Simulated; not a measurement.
# CH₈AlCl₂NSi: single points with varied inputs, part 2 of 2

Gaussian basis; the settings change from run to run.

## Step 8: wPBEh/def2-TZVP

Options: atoms shaken by 0.03 Å.

Input file in.yaml:

```yaml
crystal:
  periodic: [false, false, false]
  atoms:
    - {symbol: C, position_ang: [0.365801, 1.281436, -1.399075]}
    - {symbol: Al, position_ang: [-0.443160, -0.405179, -1.268727]}
    - {symbol: Cl, position_ang: [0.754872, -2.143426, -1.790054]}
    - {symbol: Cl, position_ang: [-2.462216, -0.510648, -1.915988]}
    - {symbol: N, position_ang: [-0.698625, -0.813887, 0.675181]}
    - {symbol: Si, position_ang: [0.487251, -0.158327, 1.802032]}
    - {symbol: H, position_ang: [1.447839, 1.275928, -0.910064]}
    - {symbol: H, position_ang: [0.597859, 1.590649, -2.378234]}
    - {symbol: H, position_ang: [-0.153781, 2.167295, -0.897356]}
    - {symbol: H, position_ang: [-1.603252, -0.575018, 0.970109]}
    - {symbol: H, position_ang: [-0.727992, -1.841938, 0.730864]}
    - {symbol: H, position_ang: [1.852955, -0.464739, 1.262102]}
    - {symbol: H, position_ang: [0.289063, -0.813710, 3.169206]}
    - {symbol: H, position_ang: [0.214643, 1.255640, 1.919026]}
basis:
  gaussian: {orbitals: def2-TZVP}
hamiltonian: {xc: {name: wPBEh}}
output: {forces: true}
```

Started as:

```console
dft run in.yaml --threads 4 --pin off --events-out ev --progress --plain --max-ram 11315MiB
```

Log, shortened:

```text
Functional definition: wPBEh
  name "wPBEh"
  cite "Heyd, Scuseria & Ernzerhof, J. Chem. Phys. 118, 8207 (2003) doi:10.1063/1.1564060"
  cite "Krukau, Vydrov, Izmaylov & Scuseria, J. Chem. Phys. 125, 224106 (2006) doi:10.1063/1.2404663"
  cite "Heyd & Scuseria, J. Chem. Phys. 120, 7274 (2004) doi:10.1063/1.1668634"
  cite "Ernzerhof & Perdew, J. Chem. Phys. 109, 3313 (1998) doi:10.1063/1.476928"
  cite "Perdew, Burke & Ernzerhof, Phys. Rev. Lett. 77, 3865 (1996) doi:10.1103/PhysRevLett.77.3865"
  parent pbe
[...]
1770 factors; their error is unknown
122 factors; integrals over basis functions are off by at most 4.6e-7 eV
[...]
mean field -42169.30446024 eV, -1549.6933555325 hartree, gradient 1.7e-5 eV, S^2 0.000000; 0 other end points of the search recorded, 0 dependent functions left out
[...]
Atom 4 at    -0.698625    -0.813887     0.675181 Å, force     0.860007    -1.499060    -0.319468 eV/Å
Atom 5 at     0.487251    -0.158327     1.802032 Å, force     1.054836    -0.683605     1.078099 eV/Å
Atom 6 at     1.447839     1.275928    -0.910064 Å, force    -1.985749    -0.104150    -0.722040 eV/Å
Atom 7 at     0.597859     1.590649    -2.378234 Å, force     0.059260     0.370130    -1.532741 eV/Å
Atom 8 at    -0.153781     2.167295    -0.897356 Å, force     0.450005    -1.193354    -0.623636 eV/Å
Atom 9 at    -1.603252    -0.575018     0.970109 Å, force    -1.764932     0.792791     0.284035 eV/Å
Atom 10 at    -0.727992    -1.841938     0.730864 Å, force     0.326295     0.317658    -0.221099 eV/Å
Atom 11 at     1.852955    -0.464739     1.262102 Å, force    -0.414185     0.101742     0.154257 eV/Å
Atom 12 at     0.289063    -0.813710     3.169206 Å, force     0.098343     0.260529    -0.686021 eV/Å
Atom 13 at     0.214643     1.255640     1.919026 Å, force    -0.090741     0.634692    -0.019956 eV/Å
Dipole moment:     0.072578     0.220488     1.222163 e Å
```

It took 6.5 s on 4 threads of Arm Neoverse V2, shared host; peak memory 1 GiB.

Largest force 4.017 eV/Å, dipole 5.98 D.

## Step 9: PBEsol/aug-pcseg-2

Options: D4 dispersion.

Input file in.yaml:

```yaml
crystal:
  periodic: [false, false, false]
  atoms:
    - {symbol: C, position_ang: [0.430461, 1.334282, -1.367538]}
    - {symbol: Al, position_ang: [-0.436033, -0.404562, -1.255275]}
    - {symbol: Cl, position_ang: [0.735535, -2.118912, -1.769165]}
    - {symbol: Cl, position_ang: [-2.476864, -0.518247, -1.879629]}
    - {symbol: N, position_ang: [-0.702609, -0.844886, 0.710637]}
    - {symbol: Si, position_ang: [0.518297, -0.162466, 1.834859]}
    - {symbol: H, position_ang: [1.427053, 1.345751, -0.915714]}
    - {symbol: H, position_ang: [0.559497, 1.608925, -2.419076]}
    - {symbol: H, position_ang: [-0.163776, 2.127240, -0.903449]}
    - {symbol: H, position_ang: [-1.651678, -0.558267, 0.941815]}
    - {symbol: H, position_ang: [-0.697969, -1.863732, 0.718172]}
    - {symbol: H, position_ang: [1.843599, -0.470782, 1.263122]}
    - {symbol: H, position_ang: [0.353199, -0.791775, 3.167071]}
    - {symbol: H, position_ang: [0.248589, 1.288132, 1.902969]}
basis:
  gaussian: {orbitals: aug-pcseg-2}
hamiltonian: {xc: {name: PBEsol}, dispersion: d4}
output: {forces: true}
```

The command is unchanged.

Log, shortened:

```text
Functional definition: PBEsol
  name "PBEsol"
  cite "Perdew et al., Phys. Rev. Lett. 100, 136406 (2008) doi:10.1103/PhysRevLett.100.136406"
  cite "Perdew, Burke & Ernzerhof, Phys. Rev. Lett. 77, 3865 (1996) doi:10.1103/PhysRevLett.77.3865"
  parent pbesol
[...]
2168 factors; their error is unknown
[...]
mean field -42088.56991010 eV, -1546.7264155390 hartree, gradient 2.0e-5 eV, S^2 0.000000; 0 other end points of the search recorded, 0 dependent functions left out
[...]
reference -42088.56999322 eV, -1546.7264185933 hartree; 41, 41 occupied and 435, 435 virtual orbitals, 2168 factors
Total energy: -42088.72587223 eV, -1546.7321470413 hartree
Atom 0 at     0.430461     1.334282    -1.367538 Å, force    -0.119503    -0.236176     0.043029 eV/Å
Atom 1 at    -0.436033    -0.404562    -1.255275 Å, force     0.038059     0.057545     0.018655 eV/Å
[...]
Atom 4 at    -0.702609    -0.844886     0.710637 Å, force     0.281902     0.234696    -0.142294 eV/Å
Atom 5 at     0.518297    -0.162466     1.834859 Å, force    -0.035702    -0.018368    -0.040933 eV/Å
Atom 6 at     1.427053     1.345751    -0.915714 Å, force     0.268432    -0.004973     0.124852 eV/Å
Atom 7 at     0.559497     1.608925    -2.419076 Å, force     0.033647     0.067225    -0.283935 eV/Å
Atom 8 at    -0.163776     2.127240    -0.903449 Å, force    -0.163154     0.205331     0.123305 eV/Å
Atom 9 at    -1.651678    -0.558267     0.941815 Å, force    -0.428938     0.130512     0.079762 eV/Å
Atom 10 at    -0.697969    -1.863732     0.718172 Å, force     0.014553    -0.455055    -0.021109 eV/Å
Atom 11 at     1.843599    -0.470782     1.263122 Å, force     0.205185    -0.046917    -0.099980 eV/Å
Atom 12 at     0.353199    -0.791775     3.167071 Å, force    -0.019006    -0.088238     0.198698 eV/Å
Atom 13 at     0.248589     1.288132     1.902969 Å, force    -0.040724     0.221299     0.002555 eV/Å
Dipole moment:     0.100095     0.193126     1.164548 e Å
```

Run time: 11 s. Hardware: 4 threads of Arm Neoverse V2, shared host; peak memory 1.4 GiB.

Largest force 0.456 eV/Å, dipole 5.69 D.

## Step 10: SPW92/cc-pVTZ-DK

Options: atoms shaken by 0.15 Å.

Input file in.yaml:

```yaml
crystal:
  periodic: [false, false, false]
  atoms:
    - {symbol: C, position_ang: [0.544556, 1.590744, -1.375070]}
    - {symbol: Al, position_ang: [-0.302221, -0.577349, -0.954904]}
    - {symbol: Cl, position_ang: [0.528970, -2.173628, -1.885606]}
    - {symbol: Cl, position_ang: [-2.546152, -0.396807, -2.031440]}
    - {symbol: N, position_ang: [-0.912293, -0.920591, 0.697976]}
    - {symbol: Si, position_ang: [0.475531, -0.203100, 1.688828]}
    - {symbol: H, position_ang: [1.278093, 1.276816, -1.163512]}
    - {symbol: H, position_ang: [0.406399, 1.608068, -2.674515]}
    - {symbol: H, position_ang: [0.020142, 2.009833, -0.726580]}
    - {symbol: H, position_ang: [-1.717903, -0.612159, 0.773706]}
    - {symbol: H, position_ang: [-0.787314, -2.114719, 0.704610]}
    - {symbol: H, position_ang: [1.872767, -0.334995, 1.412867]}
    - {symbol: H, position_ang: [0.173721, -1.012071, 3.220275]}
    - {symbol: H, position_ang: [0.091609, 1.202622, 1.589664]}
basis:
  gaussian: {orbitals: cc-pVTZ-DK}
hamiltonian: {xc: {name: SPW92}}
output: {forces: true}
```

Launched as before.

Log, shortened:

```text
Functional definition: SPW92
  name "SPW92"
  cite "Dirac, Proc. Camb. Phil. Soc. 26, 376 (1930) doi:10.1017/S0305004100016108"
  cite "Slater, Phys. Rev. 81, 385 (1951) doi:10.1103/PhysRev.81.385"
  cite "Perdew & Wang, Phys. Rev. B 45, 13244 (1992) doi:10.1103/PhysRevB.45.13244"
[...]
1918 factors; their error is unknown
[...]
mean field -42118.82089190 eV, -1547.8381186152 hartree, gradient 4.9e-5 eV, S^2 0.000000; 0 other end points of the search recorded, 0 dependent functions left out
[...]
reference -42118.82094008 eV, -1547.8381203857 hartree; 41, 41 occupied and 267, 267 virtual orbitals, 1918 factors
Total energy: -42118.82094008 eV, -1547.8381203857 hartree
Relativity: scalar
Atom 0 at     0.544556     1.590744    -1.375070 Å, force   -14.059746    -0.168730   -13.366822 eV/Å
Atom 1 at    -0.302221    -0.577349    -0.954904 Å, force    -1.921761     3.830058    -4.531429 eV/Å
[...]
Atom 4 at    -0.912293    -0.920591     0.697976 Å, force    12.452419    -8.565686     0.442256 eV/Å
Atom 5 at     0.475531    -0.203100     1.688828 Å, force    -2.630847    -0.921965     3.328390 eV/Å
Atom 6 at     1.278093     1.276816    -1.163512 Å, force    18.813536    -6.494712     5.066315 eV/Å
Atom 7 at     0.406399     1.608068    -2.674515 Å, force    -0.015591     0.229479     4.155207 eV/Å
Atom 8 at     0.020142     2.009833    -0.726580 Å, force    -4.823316     4.672289     5.143327 eV/Å
Atom 9 at    -1.717903    -0.612159     0.773706 Å, force   -10.690444     3.715436     1.444329 eV/Å
Atom 10 at    -0.787314    -2.114719     0.704610 Å, force    -1.126206     3.848857     0.138167 eV/Å
Atom 11 at     1.872767    -0.334995     1.412867 Å, force     0.981117    -0.561764    -0.861522 eV/Å
Atom 12 at     0.173721    -1.012071     3.220275 Å, force     0.548830     1.333377    -2.098928 eV/Å
Atom 13 at     0.091609     1.202622     1.589664 Å, force    -0.054224     0.561789     0.268922 eV/Å
Dipole moment:     0.635208    -0.161104     1.440172 e Å
```

Wall time 3.1 s (4 threads of Arm Neoverse V2, shared host); peak memory 0.58 GiB.

Largest force 20.538 eV/Å, dipole 7.60 D.

## Step 11: All runs side by side

| level | charge | multiplicity | geometry | functions | energy (eV) | time |
| --- | --- | --- | --- | --- | --- | --- |
| CAM-B3LYP/def2-TZVP | 0 | 1 | relaxed | 258 | -42185.677 | 6.5 s |
| CCSD/def2-SVP | 0 | 1 | relaxed | 140 | -42105.629 | 20 s |
| wB97X-V/aug-cc-pVDZ | 1 | 2 | relaxed | 226 | -42260.897 | 91 s |
| B2GP-PLYP/def2-TZVPD | 0 | 1 | relaxed | 324 | -42164.433 | 13 s |
| wB97/pcseg-2 | 0 | 1 | relaxed | 308 | -42185.458 | 9 s |
| wPBEh/aug-cc-pVDZ | 0 | 1 | relaxed | 226 | -42167.786 | 24 s |
| wPBEh/def2-TZVP | 0 | 1 | shaken | 258 | -42169.305 | 6.5 s |
| PBEsol/aug-pcseg-2 | 0 | 1 | relaxed | 476 | -42088.726 | 11 s |
| SPW92/cc-pVTZ-DK | 0 | 1 | shaken | 308 | -42118.821 | 3.1 s |

## Step 12: Results

This closing draws on all 2 parts.

| quantity | value |
| --- | --- |
| runs | 9 |
| quickest | SPW92/cc-pVTZ-DK, 3.1 s |
| slowest | wB97X-V/aug-cc-pVDZ, 91 s |
| spread of total energies, same state and geometry | 97.0 eV |
| dipole, same state and geometry | 5.69 to 5.99 D |

**Reading.** wB97X-V/aug-cc-pVDZ took 29 times as long as SPW92/cc-pVTZ-DK. The jobs differ in tasks and options as well as level. Total energies at one charge and spin differ by 97 eV between levels, so only differences within one level mean anything. At the PBE0-D4/def2-TZVP geometry and in the same state, the sound runs without point charges leave forces up to 0.51 eV/Å (wPBEh/aug-cc-pVDZ), against 20.5 eV/Å where the atoms were moved. At that geometry and state the dipole changes by 5 % between the lowest and highest value.
